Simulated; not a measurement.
# TiSi: tests of the settings, part 2 of 2

Aim, for TiSi: see how the mixing preconditioner moves the results, then see how the SCF method moves the results.

DFT PBE, scalar-relativistic, plane waves, PAW. Earlier steps stand in the parts before.

## 7. The sweep of the mixing preconditioner side by side

All start from plain superposed atomic densities.

```tsv
mixing preconditioner	converged	SCF cycles	energy above the lowest (meV/atom)	CPU time
none	yes	7	0.00	21 s
kerker	yes	7	0.00	20 s
ldos	yes	7	0.00	23 s
local-kerker	yes	7	0.00	30 s
```

The times were taken beside other jobs on the same host; read them as orders of magnitude.

Residual dr2 (eV) at cycles 1, 3, 5 and 9:

```tsv
mixing preconditioner	1	3	5	9
none	5.1e-01	1.3e-01	6.1e-05	done
kerker	5.1e-01	2.6e-02	2.3e-05	done
ldos	5.1e-01	9.7e-03	2.0e-06	done
local-kerker	5.1e-01	1.7e-02	6.7e-06	done
```

## 8. SCF method: broyden

Contents of input.yaml:

```yaml
crystal:
  lattice:
    - [3.798949, 0.0, 0.0]
    - [0.0, 1.806697, 2.139481]
    - [0.0, -1.806697, 2.139481]
  atoms:
    - { symbol: Ti, position: [0.0, 0.044836, 0.044836] }
    - { symbol: Si, position: [0.5, 0.556664, 0.556664] }
basis:
  ecutwfc: 420
kpoints:
  mp_grid: { grid: [12, 16, 16] }
hamiltonian:
  xc: pbe
scf:
  occupations: { method: gaussian, width: 0.1 }
  mixing: { algorithm: broyden }
  max_iter: 120
  lower_state_search: "off"
  initial_density: { chi_scale: 0, normalization: atom }
output:
  forces: true
  stress: true
  eigenvalues: true
```

On the command line:

```console
dft run input.yaml --threads 1 --pin off --max-ram 2560MiB --backend cpu --events-out ev --progress --plain --runs-dir out
```

Output, cut to the lines that bear on the results:

```text
Warning: RAYON_NUM_THREADS=1 ignored (pool sized by the plan → 1); use --threads N
[...]
Pseudopotentials: kind: paw
Pseudopotential: Ti, paw, valence charge 12, recommended cutoff 420 eV (normal), Ti.paw
Pseudopotential: Si, paw, valence charge 4, recommended cutoff 420 eV (normal), Si.paw
Functional definition: PBE
[...]
Crystal: 2 atoms, lattice volume = 29.369 Å³
Basis set: ecut = 420 eV, 573 PW (Γ), exchange–correlation on 54×40×40 points (8 copies of the dense FFT grid, shifted against one another)
Bands: 12, of which v1, the nominal top of the filled ones, is band 8 counted from 1 (7 counted from 0)
Symmetry: 4 space group operations
Space group: Amm2 (ITA 38), of the structure as read, at distance tolerance 3.1e-5 Å
k-points: 511 of 3072 (time reversal used)
[...]
SCF converged after 8 iterations
Stability not checked: this state was not tested for a lower state beside it, because the mixer in use, unlike msr1, does not test its closes by its own steps (another_mixer; see scf.mixing.algorithm and scf.lower_state_search)
Free energy (F): -3136.538989 eV
[...]
E sigma→0 (E₀):  -3136.535715 eV
Entropy (-TS):   -0.006547 eV (-3.274 meV/atom)
Fermi energy:    13.275824 eV
[...]
--- Forces (eV/Å), atoms counted from 1 ---
  atom   1  Ti    -0.00000000     0.00000000     0.03936086
  atom   2  Si     0.00000000    -0.00000000    -0.03936042
[...]
--- Stress (GPa, compression-positive) ---
        0.543116      -0.000000      -0.000000
       -0.000000       0.487819       0.000000
       -0.000000       0.000000      -1.345707
  P = ⅓ Tr σ = -0.1049 GPa (-1.049 kbar)
--- Band table (eV; the first three rows and the last of 511) ---
  k-point 0: bands = ["-43.3819", "-19.7940", "-19.3979", "-19.2891", "1.6196", "10.9285", "11.6771", "12.2145", "14.9239", "15.6524", "16.1173", "18.4195"]
[...]
```

Wall time 23 s (1 thread of Arm Neoverse V1, shared host); peak memory 0.48 GiB.

Read-out: -1568.2679 eV/atom at zero smearing, pressure -0.10 GPa, largest force 0.039 eV/Å and no gap on the mesh.

## 9. SCF method set to msr1

input.yaml: that of step 8 with these lines changed.

```diff
@@ -16,3 +16,3 @@
   occupations: { method: gaussian, width: 0.1 }
-  mixing: { algorithm: broyden }
+  mixing: { algorithm: msr1 }
   max_iter: 120
```

On the command line:

```console
dft run input.yaml --threads 1 --pin off --max-ram 2560MiB --backend cpu --events-out ev --progress --plain --runs-dir out
```

Output, cut to the lines that bear on the results:

```text
Warning: RAYON_NUM_THREADS=1 ignored (pool sized by the plan → 1); use --threads N
[...]
Pseudopotentials: kind: paw
Pseudopotential: Ti, paw, valence charge 12, recommended cutoff 420 eV (normal), Ti.paw
Pseudopotential: Si, paw, valence charge 4, recommended cutoff 420 eV (normal), Si.paw
Functional definition: PBE
[...]
Crystal: 2 atoms, lattice volume = 29.369 Å³
Basis set: ecut = 420 eV, 573 PW (Γ), exchange–correlation on 54×40×40 points (8 copies of the dense FFT grid, shifted against one another)
Bands: 12, of which v1, the nominal top of the filled ones, is band 8 counted from 1 (7 counted from 0)
Symmetry: 4 space group operations
Space group: Amm2 (ITA 38), of the structure as read, at distance tolerance 3.1e-5 Å
k-points: 511 of 3072 (time reversal used)
[...]
the search or the solves at the SCF's close seem to have found levels that the self-consistency loop had missed (the run counts 2). By its estimate they hold under 1e-12 electrons; where the run keeps them, the occupations were computed again with them
[...]
SCF converged after 7 iterations
Free energy (F): -3136.538989 eV
[...]
E sigma→0 (E₀):  -3136.535715 eV
Entropy (-TS):   -0.006547 eV (-3.274 meV/atom)
Fermi energy:    13.275837 eV
[...]
--- Forces (eV/Å), atoms counted from 1 ---
  atom   1  Ti    -0.00000000     0.00000000     0.03941486
  atom   2  Si     0.00000000    -0.00000000    -0.03932761
[...]
--- Stress (GPa, compression-positive) ---
        0.543754      -0.000000      -0.000000
       -0.000000       0.487857       0.000000
       -0.000000       0.000000      -1.345949
  P = ⅓ Tr σ = -0.1048 GPa (-1.048 kbar)
--- Band table (eV; the first three rows and the last of 511) ---
  k-point 0: bands = ["-43.3819", "-19.7939", "-19.3978", "-19.2891", "1.6196", "10.9285", "11.6771", "12.2144", "14.9240", "15.6524", "16.1173", "18.4195"]
[...]
```

It took 28 s on 1 thread of Arm Neoverse V1, shared host; peak memory 0.48 GiB.

Read-out: -1568.2679 eV/atom at zero smearing, pressure -0.10 GPa, largest force 0.039 eV/Å and no gap on the mesh.

## 10. SCF method set to direct-min

input.yaml: that of step 9 with these lines changed.

```diff
@@ -16,6 +16,3 @@
   occupations: { method: gaussian, width: 0.1 }
-  mixing: { algorithm: msr1 }
-  max_iter: 120
-  lower_state_search: "off"
-  initial_density: { chi_scale: 0, normalization: atom }
+  algorithm: direct_min
 output:
```

On the command line:

```console
dft run input.yaml --threads 1 --pin off --max-ram 2560MiB --backend cpu --events-out ev --progress --plain --runs-dir out
```

Output, cut to the lines that bear on the results:

```text
Warning: RAYON_NUM_THREADS=1 ignored (pool sized by the plan → 1); use --threads N
[...]
Pseudopotentials: kind: paw
Pseudopotential: Ti, paw, valence charge 12, recommended cutoff 420 eV (normal), Ti.paw
Pseudopotential: Si, paw, valence charge 4, recommended cutoff 420 eV (normal), Si.paw
Functional definition: PBE
[...]
Crystal: 2 atoms, lattice volume = 29.369 Å³
Basis set: ecut = 420 eV, 573 PW (Γ), exchange–correlation on 54×40×40 points (8 copies of the dense FFT grid, shifted against one another)
Bands: 12, of which v1, the nominal top of the filled ones, is band 8 counted from 1 (7 counted from 0)
Symmetry: 4 space group operations
Space group: Amm2 (ITA 38), of the structure as read, at distance tolerance 3.1e-5 Å
k-points: 511 of 3072 (time reversal used)
[...]
SCF converged after 5 iterations
Stability not checked: this state was not tested for a lower state beside it, because a direct minimisation reached the state, and no test of it is asked (direct_minimisation; see scf.lower_state_search)
Free energy (F): -3136.538989 eV
[...]
E sigma→0 (E₀):  -3136.535715 eV
Entropy (-TS):   -0.006547 eV (-3.274 meV/atom)
Fermi energy:    13.275801 eV
[...]
--- Forces (eV/Å), atoms counted from 1 ---
  atom   1  Ti    -0.00000000     0.00000000     0.03936165
  atom   2  Si     0.00000000    -0.00000000    -0.03935981
[...]
--- Stress (GPa, compression-positive) ---
        0.543071      -0.000000      -0.000000
       -0.000000       0.488025       0.000000
       -0.000000       0.000000      -1.345660
  P = ⅓ Tr σ = -0.1049 GPa (-1.049 kbar)
--- Band table (eV; the first three rows and the last of 511) ---
  k-point 0: bands = ["-43.3820", "-19.7941", "-19.3979", "-19.2891", "1.6196", "10.9285", "11.6771", "12.2144", "14.9239", "15.6523", "16.1173", "18.4195"]
[...]
```

It took 42 s on 1 thread of Arm Neoverse V1, shared host; peak memory 0.63 GiB.

Read-out: -1568.2679 eV/atom at zero smearing, pressure -0.10 GPa, largest force 0.039 eV/Å and no gap on the mesh.

## 11. SCF method: davidson

input.yaml: that of step 10 with these lines changed.

```diff
@@ -16,3 +16,3 @@
   occupations: { method: gaussian, width: 0.1 }
-  algorithm: direct_min
+  eigensolver: { kind: davidson }
 output:
```

On the command line:

```console
dft run input.yaml --threads 1 --pin off --max-ram 2560MiB --backend cpu --events-out ev --progress --plain --runs-dir out
```

Output, cut to the lines that bear on the results:

```text
Warning: RAYON_NUM_THREADS=1 ignored (pool sized by the plan → 1); use --threads N
[...]
Pseudopotentials: kind: paw
Pseudopotential: Ti, paw, valence charge 12, recommended cutoff 420 eV (normal), Ti.paw
Pseudopotential: Si, paw, valence charge 4, recommended cutoff 420 eV (normal), Si.paw
Functional definition: PBE
[...]
Crystal: 2 atoms, lattice volume = 29.369 Å³
Basis set: ecut = 420 eV, 573 PW (Γ), exchange–correlation on 54×40×40 points (8 copies of the dense FFT grid, shifted against one another)
Bands: 12, of which v1, the nominal top of the filled ones, is band 8 counted from 1 (7 counted from 0)
Symmetry: 4 space group operations
Space group: Amm2 (ITA 38), of the structure as read, at distance tolerance 3.1e-5 Å
k-points: 511 of 3072 (time reversal used)
[...]
SCF iter   1: F=—  HF=-3136.539402 eV  |F-HF|=—  |Δ(HF+E_count)|=         —  Δρ=4.08e-3  dr2=3.93e-3  ethr=1.77e-3  ⟨swp⟩=5.2  Hψ=25787  notcnv=0
[...]
SCF iter   6: F=-3136.538989 eV  HF=-3136.538989 eV  |F-HF|=4.51e-8  |Δ(HF+E_count)|=   4.55e-8  Δρ=1.12e-5  dr2=5.36e-8  ethr=2.02e-9  ⟨swp⟩=3.0  Hψ=11239  notcnv=0  defer=1
[...]
SCF converged after 6 iterations
Free energy (F): -3136.538989 eV
[...]
E sigma→0 (E₀):  -3136.535715 eV
Entropy (-TS):   -0.006547 eV (-3.274 meV/atom)
Fermi energy:    13.275938 eV
[...]
--- Forces (eV/Å), atoms counted from 1 ---
  atom   1  Ti    -0.00000000     0.00000000     0.03935605
  atom   2  Si     0.00000000    -0.00000000    -0.03936132
[...]
--- Stress (GPa, compression-positive) ---
        0.543011      -0.000000      -0.000000
       -0.000000       0.488122       0.000000
       -0.000000       0.000000      -1.344821
  P = ⅓ Tr σ = -0.1046 GPa (-1.046 kbar)
--- Band table (eV; the first three rows and the last of 511) ---
  k-point 0: bands = ["-43.3816", "-19.7937", "-19.3976", "-19.2888", "1.6195", "10.9286", "11.6771", "12.2146", "14.9241", "15.6526", "16.1176", "18.4194"]
[...]
```

Wall time 26 s (1 thread of Arm Neoverse V1, shared host); peak memory 0.39 GiB.

This run gives -1568.2679 eV/atom at zero smearing, pressure -0.10 GPa, largest force 0.039 eV/Å and no gap on the mesh.

## 12. What the SCF method changes

Broyden and MSR1 are mixers and start from plain atomic densities here; direct minimisation and the Davidson eigensolver start from the program's default start, so the two pairs are not like for like.

```tsv
SCF method	converged	SCF cycles	energy above the lowest (meV/atom)	CPU time
broyden	yes	8	0.00	23 s
msr1	yes	7	0.00	28 s
direct-min	yes	5	0.00	42 s
davidson	yes	6	0.00	27 s
```

Times: CPU seconds on a shared machine, a rough guide.

Residual dr2 (eV) at cycles 1, 3, 5 and 9:

```tsv
SCF method	1	3	5	9
broyden	5.1e-01	1.2e-01	8.4e-06	done
msr1	5.1e-01	4.2e-01	6.5e-06	done
direct-min	3.9e-03	3.2e-05	1.9e-08	done
davidson	3.9e-03	7.2e-05	3.2e-07	done
```

## 13. What came out

This closing draws on all 2 parts.

| quantity | value |
| --- | --- |
| fewest cycles, mixing preconditioner | 7 with none, kerker, ldos and local-kerker |
| fewest cycles, SCF method | 5 with direct-min |

The mixing preconditioner leaves the count of cycles at 7. All converged runs end on the same energy: here the setting changes the path, not the answer. Cycles by SCF method: 5 for direct-min, up to 8 for broyden. Cycles differ in cost: the least time, 23 s, goes to broyden, and the two pairs had different starts. The converged energies agree, as they must where the state is the same.
